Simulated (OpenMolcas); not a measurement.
# Tc³⁺: CASSCF and CASPT2 terms and fine-structure levels, part 3 of 4

Aim: the low terms and levels of Tc³⁺, with their order and spacing, then second-order correlation under several settings.

OpenMolcas 26.06; ANO-R1, X2C, active space 4 electrons in 5 orbitals (4d), orbitals: ground spin, each parity. The steps go on from the part before.

### 8 CASPT2: IPEA 0.5, imaginary shift 0.1 (closed shells correlated: 4s 4p)

a.inp reads:

```
>>> COPY JOB001 $Project.JobIph
&CASPT2
Multistate=5 1 2 3 4 5
Frozen=8 6
IPEA=0.5
Imaginary=0.1
MaxIter=60
WThr=0.0 0.3 0.05
PrWF=0.5
NoMix
>>> COPY JOB002 $Project.JobIph
&CASPT2
Multistate=45 1 2 3 4 5 6 7 8 9 10 11 12 13 14 15 16 17 18 19 20 21 22
23 24 25 26 27 28 29 30 31 32 33 34 35 36 37 38 39 40 41 42 43 44 45
Frozen=8 6
IPEA=0.5
Imaginary=0.1
MaxIter=60
WThr=0.0 0.3 0.05
PrWF=0.5
NoMix
>>> COPY JOB003 $Project.JobIph
&CASPT2
Multistate=35 1 2 3 4 5 6 7 8 9 10 11 12 13 14 15 16 17 18 19 20 21 22
23 24 25 26 27 28 29 30 31 32 33 34 35
Frozen=8 6
IPEA=0.5
Imaginary=0.1
MaxIter=60
WThr=0.0 0.3 0.05
PrWF=0.5
NoMix
```

Run with:

```
$ OMP_NUM_THREADS=1 MOLCAS_MEM=2252 MOLCAS_PROJECT=a pymolcas a.inp > a.log
```

What it wrote:

```text
Orbital specifications:
      -----------------------

      Symmetry species                           1   2
                                                ag  au
      Frozen orbitals                            8   6
      Inactive orbitals                          1   3
      Active orbitals                            5   0
      Secondary orbitals                         7  10
      Deleted orbitals                           0   0
      Number of basis functions                 21  19
Type of calculation                        MS-CASPT2
      Fock operator                              state-specific
      IPEA shift                                 0.50
      Real shift                                 0.00
      Imaginary shift                            0.10
      The input orbitals will be transformed to quasi-canonical
Reference energy:       -4281.2991008244
      E2 (Non-variational):      -0.1966987098
      Shift correction:          -0.0001017338
      E2 (Variational):          -0.1968004436
      Total energy:           -4281.4959012679
      Residual norm:              0.0000001158
      Reference weight:           0.95831
      Contributions to the CASPT2 correlation energy
      Active & Virtual Only:         -0.0283693568
      One Inactive Excited:          -0.0966157931
      Two Inactive Excited:          -0.0717135598
Reference energy:       -4281.2991008244
      E2 (Non-variational):      -0.1966485164
      Shift correction:          -0.0001016478
      E2 (Variational):          -0.1967501642
      Total energy:           -4281.4958509886
      Residual norm:              0.0000001146
      Reference weight:           0.95834
      Contributions to the CASPT2 correlation energy
      Active & Virtual Only:         -0.0283693512
      One Inactive Excited:          -0.0965655601
      Two Inactive Excited:          -0.0717136051
::    CASPT2 Root  1     Total energy:  -4281.49590127
::    CASPT2 Root  2     Total energy:  -4281.49585099
::    CASPT2 Root  3     Total energy:  -4281.49585727
::    CASPT2 Root  4     Total energy:  -4281.49583154
::    CASPT2 Root  5     Total energy:  -4281.49581018
::    MS-CASPT2 Root  1     Total energy:  -4281.49590616
::    MS-CASPT2 Root  2     Total energy:  -4281.49586461
::    MS-CASPT2 Root  3     Total energy:  -4281.49585448
::    MS-CASPT2 Root  4     Total energy:  -4281.49581889
::    MS-CASPT2 Root  5     Total energy:  -4281.49580712
Orbital specifications:
      -----------------------

      Symmetry species                           1   2
                                                ag  au
      Frozen orbitals                            8   6
      Inactive orbitals                          1   3
      Active orbitals                            5   0
      Secondary orbitals                         7  10
      Deleted orbitals                           0   0
      Number of basis functions                 21  19
Type of calculation                        MS-CASPT2
      Fock operator                              state-specific
      IPEA shift                                 0.50
      Real shift                                 0.00
      Imaginary shift                            0.10
      The input orbitals will be transformed to quasi-canonical
Reference energy:       -4281.2198591259
      E2 (Non-variational):      -0.1989356065
      Shift correction:          -0.0001100428
      E2 (Variational):          -0.1990456494
      Total energy:           -4281.4189047752
      Residual norm:              0.0000001939
      Reference weight:           0.95709
      Contributions to the CASPT2 correlation energy
      Active & Virtual Only:         -0.0263445735
      One Inactive Excited:          -0.1051683062
      Two Inactive Excited:          -0.0674227268
Reference energy:       -4281.2198591259
      E2 (Non-variational):      -0.1992792996
      Shift correction:          -0.0001113924
      E2 (Variational):          -0.1993906921
      Total energy:           -4281.4192498179
      Residual norm:              0.0000002076
      Reference weight:           0.95689
      Contributions to the CASPT2 correlation energy
      Active & Virtual Only:         -0.0265215688
      One Inactive Excited:          -0.1052864176
      Two Inactive Excited:          -0.0674713132
::    CASPT2 Root  1     Total energy:  -4281.41890478
::    CASPT2 Root  2     Total energy:  -4281.41924982
::    CASPT2 Root  3     Total energy:  -4281.41891852
::    CASPT2 Root  4     Total energy:  -4281.41878987
::    CASPT2 Root  5     Total energy:  -4281.41878985
::    CASPT2 Root  6     Total energy:  -4281.41870450
::    CASPT2 Root  7     Total energy:  -4281.41894580
::    CASPT2 Root  8     Total energy:  -4281.41944212
::    CASPT2 Root  9     Total energy:  -4281.41873193
::    CASPT2 Root 10     Total energy:  -4281.41882985
::    CASPT2 Root 11     Total energy:  -4281.41875171
::    CASPT2 Root 12     Total energy:  -4281.41738302
::    CASPT2 Root 13     Total energy:  -4281.41741051
::    CASPT2 Root 14     Total energy:  -4281.41740959
::    CASPT2 Root 15     Total energy:  -4281.41246763
::    CASPT2 Root 16     Total energy:  -4281.41239373
::    CASPT2 Root 17     Total energy:  -4281.41289899
::    CASPT2 Root 18     Total energy:  -4281.41311977
::    CASPT2 Root 19     Total energy:  -4281.41258968
::    CASPT2 Root 20     Total energy:  -4281.41238130
::    CASPT2 Root 21     Total energy:  -4281.41291909
::    CASPT2 Root 22     Total energy:  -4281.40432771
::    CASPT2 Root 23     Total energy:  -4281.40450576
::    CASPT2 Root 24     Total energy:  -4281.40429748
::    CASPT2 Root 25     Total energy:  -4281.40426535
::    CASPT2 Root 26     Total energy:  -4281.40440463
::    CASPT2 Root 27     Total energy:  -4281.40436916
::    CASPT2 Root 28     Total energy:  -4281.40431493
::    CASPT2 Root 29     Total energy:  -4281.40455666
::    CASPT2 Root 30     Total energy:  -4281.40458657
Orbital specifications:
      -----------------------

      Symmetry species                           1   2
                                                ag  au
      Frozen orbitals                            8   6
      Inactive orbitals                          1   3
      Active orbitals                            5   0
      Secondary orbitals                         7  10
      Deleted orbitals                           0   0
      Number of basis functions                 21  19
Type of calculation                        MS-CASPT2
      Fock operator                              state-specific
      IPEA shift                                 0.50
      Real shift                                 0.00
      Imaginary shift                            0.10
      The input orbitals will be transformed to quasi-canonical
Reference energy:       -4281.1802382766
      E2 (Non-variational):      -0.2015657095
      Shift correction:          -0.0001141891
      E2 (Variational):          -0.2016798986
      Total energy:           -4281.3819181752
      Residual norm:              0.0000001232
      Reference weight:           0.95599
      Contributions to the CASPT2 correlation energy
      Active & Virtual Only:         -0.0255541430
      One Inactive Excited:          -0.1108321600
      Two Inactive Excited:          -0.0651794065
Reference energy:       -4281.1802382766
      E2 (Non-variational):      -0.2018012847
      Shift correction:          -0.0001146541
      E2 (Variational):          -0.2019159388
      Total energy:           -4281.3821542154
      Residual norm:              0.0000001381
      Reference weight:           0.95588
      Contributions to the CASPT2 correlation energy
      Active & Virtual Only:         -0.0256278908
      One Inactive Excited:          -0.1109934236
      Two Inactive Excited:          -0.0651799703
::    CASPT2 Root  1     Total energy:  -4281.38191818
::    CASPT2 Root  2     Total energy:  -4281.38215422
::    CASPT2 Root  3     Total energy:  -4281.38210263
::    CASPT2 Root  4     Total energy:  -4281.38257435
::    CASPT2 Root  5     Total energy:  -4281.38202285
::    CASPT2 Root  6     Total energy:  -4281.38224653
::    CASPT2 Root  7     Total energy:  -4281.38217220
::    CASPT2 Root  8     Total energy:  -4281.38252754
::    CASPT2 Root  9     Total energy:  -4281.38291499
::    CASPT2 Root 10     Total energy:  -4281.38205985
::    CASPT2 Root 11     Total energy:  -4281.38219903
::    CASPT2 Root 12     Total energy:  -4281.38232285
::    CASPT2 Root 13     Total energy:  -4281.38272959
::    CASPT2 Root 14     Total energy:  -4281.38277117
::    CASPT2 Root 15     Total energy:  -4281.38182985
::    CASPT2 Root 16     Total energy:  -4281.38244959
::    CASPT2 Root 17     Total energy:  -4281.38273800
::    CASPT2 Root 18     Total energy:  -4281.38260386
::    CASPT2 Root 19     Total energy:  -4281.38292995
::    CASPT2 Root 20     Total energy:  -4281.38233812
::    CASPT2 Root 21     Total energy:  -4281.38288575
::    CASPT2 Root 22     Total energy:  -4281.38252006
::    CASPT2 Root 23     Total energy:  -4281.37070147
::    CASPT2 Root 24     Total energy:  -4281.35706831
::    CASPT2 Root 25     Total energy:  -4281.35733762
::    CASPT2 Root 26     Total energy:  -4281.35705480
::    CASPT2 Root 27     Total energy:  -4281.35679574
::    CASPT2 Root 28     Total energy:  -4281.35700710
::    CASPT2 Root 29     Total energy:  -4281.33760039
::    CASPT2 Root 30     Total energy:  -4281.33751782
```

This run: 9.9 s of run time, 1 thread, shared host.

SS-CASPT2: lowest energy less the reference's lowest, -0.1967 hartree; reference weights 0.950 to 0.958. These are the single-state energies of the run (the lines without MS-).

Fine-structure levels, from the RASSI matrix with the averaged CASPT2 term energies on its diagonal:

```json
{"Configuration": "4d4", "Term": "5D", "J": "0", "E (cm-1)": "0.0", "g": "", "Leading %": "98"}
{"Configuration": "4d4", "Term": "5D", "J": "1", "E (cm-1)": "355", "g": "1.501", "Leading %": "99"}
{"Configuration": "4d4", "Term": "5D", "J": "2", "E (cm-1)": "973", "g": "1.500", "Leading %": "99"}
{"Configuration": "4d4", "Term": "5D", "J": "3", "E (cm-1)": "1769", "g": "1.499", "Leading %": "99"}
{"Configuration": "4d4", "Term": "5D", "J": "4", "E (cm-1)": "2690", "g": "1.498", "Leading %": "99"}
{"Configuration": "4d4", "Term": "3P(1)", "J": "0", "E (cm-1)": "15840", "g": "", "Leading %": "94"}
{"Configuration": "4d4", "Term": "3H", "J": "4", "E (cm-1)": "17470", "g": "0.849", "Leading %": "84"}
{"Configuration": "4d4", "Term": "3P(1)", "J": "1", "E (cm-1)": "17750", "g": "1.491", "Leading %": "98"}
{"Configuration": "4d4", "Term": "3H", "J": "5", "E (cm-1)": "18330", "g": "1.046", "Leading %": "92"}
{"Configuration": "4d4", "Term": "3H", "J": "6", "E (cm-1)": "19090", "g": "1.163", "Leading %": "97"}
{"Configuration": "4d4", "Term": "3F(1)", "J": "3", "E (cm-1)": "19340", "g": "0.985", "Leading %": "69"}
{"Configuration": "4d4", "Term": "3F(1)", "J": "2", "E (cm-1)": "19490", "g": "0.675", "Leading %": "98"}
{"Configuration": "4d4", "Term": "3F(1)", "J": "4", "E (cm-1)": "19880", "g": "1.172", "Leading %": "73"}
{"Configuration": "4d4", "Term": "3P(1)", "J": "2", "E (cm-1)": "20420", "g": "1.488", "Leading %": "96"}
{"Configuration": "4d4", "Term": "3G", "J": "3", "E (cm-1)": "21860", "g": "0.852", "Leading %": "69"}
{"Configuration": "4d4", "Term": "3G", "J": "4", "E (cm-1)": "22310", "g": "1.071", "Leading %": "77"}
{"Configuration": "4d4", "Term": "3G", "J": "5", "E (cm-1)": "22920", "g": "1.188", "Leading %": "92"}
{"Configuration": "4d4", "Term": "3D", "J": "3", "E (cm-1)": "26220", "g": "1.328", "Leading %": "98"}
{"Configuration": "4d4", "Term": "3D", "J": "2", "E (cm-1)": "26490", "g": "1.165", "Leading %": "91"}
{"Configuration": "4d4", "Term": "3D", "J": "1", "E (cm-1)": "26860", "g": "0.511", "Leading %": "99"}
{"Configuration": "4d4", "Term": "1I", "J": "6", "E (cm-1)": "27010", "g": "1.004", "Leading %": "97"}
{"Configuration": "4d4", "Term": "1G", "J": "4", "E (cm-1)": "27650", "g": "1.012", "Leading %": "87"}
{"Configuration": "4d4", "Term": "1S", "J": "0", "E (cm-1)": "29860", "g": "", "Leading %": "95"}
{"Configuration": "4d4", "Term": "1D", "J": "2", "E (cm-1)": "32740", "g": "1.009", "Leading %": "92"}
```

(Continued in part 4 of 4.)

Cost: 4 timed runs behind this took 5.3 to 21 s of wall time each, on one thread (processor not recorded).
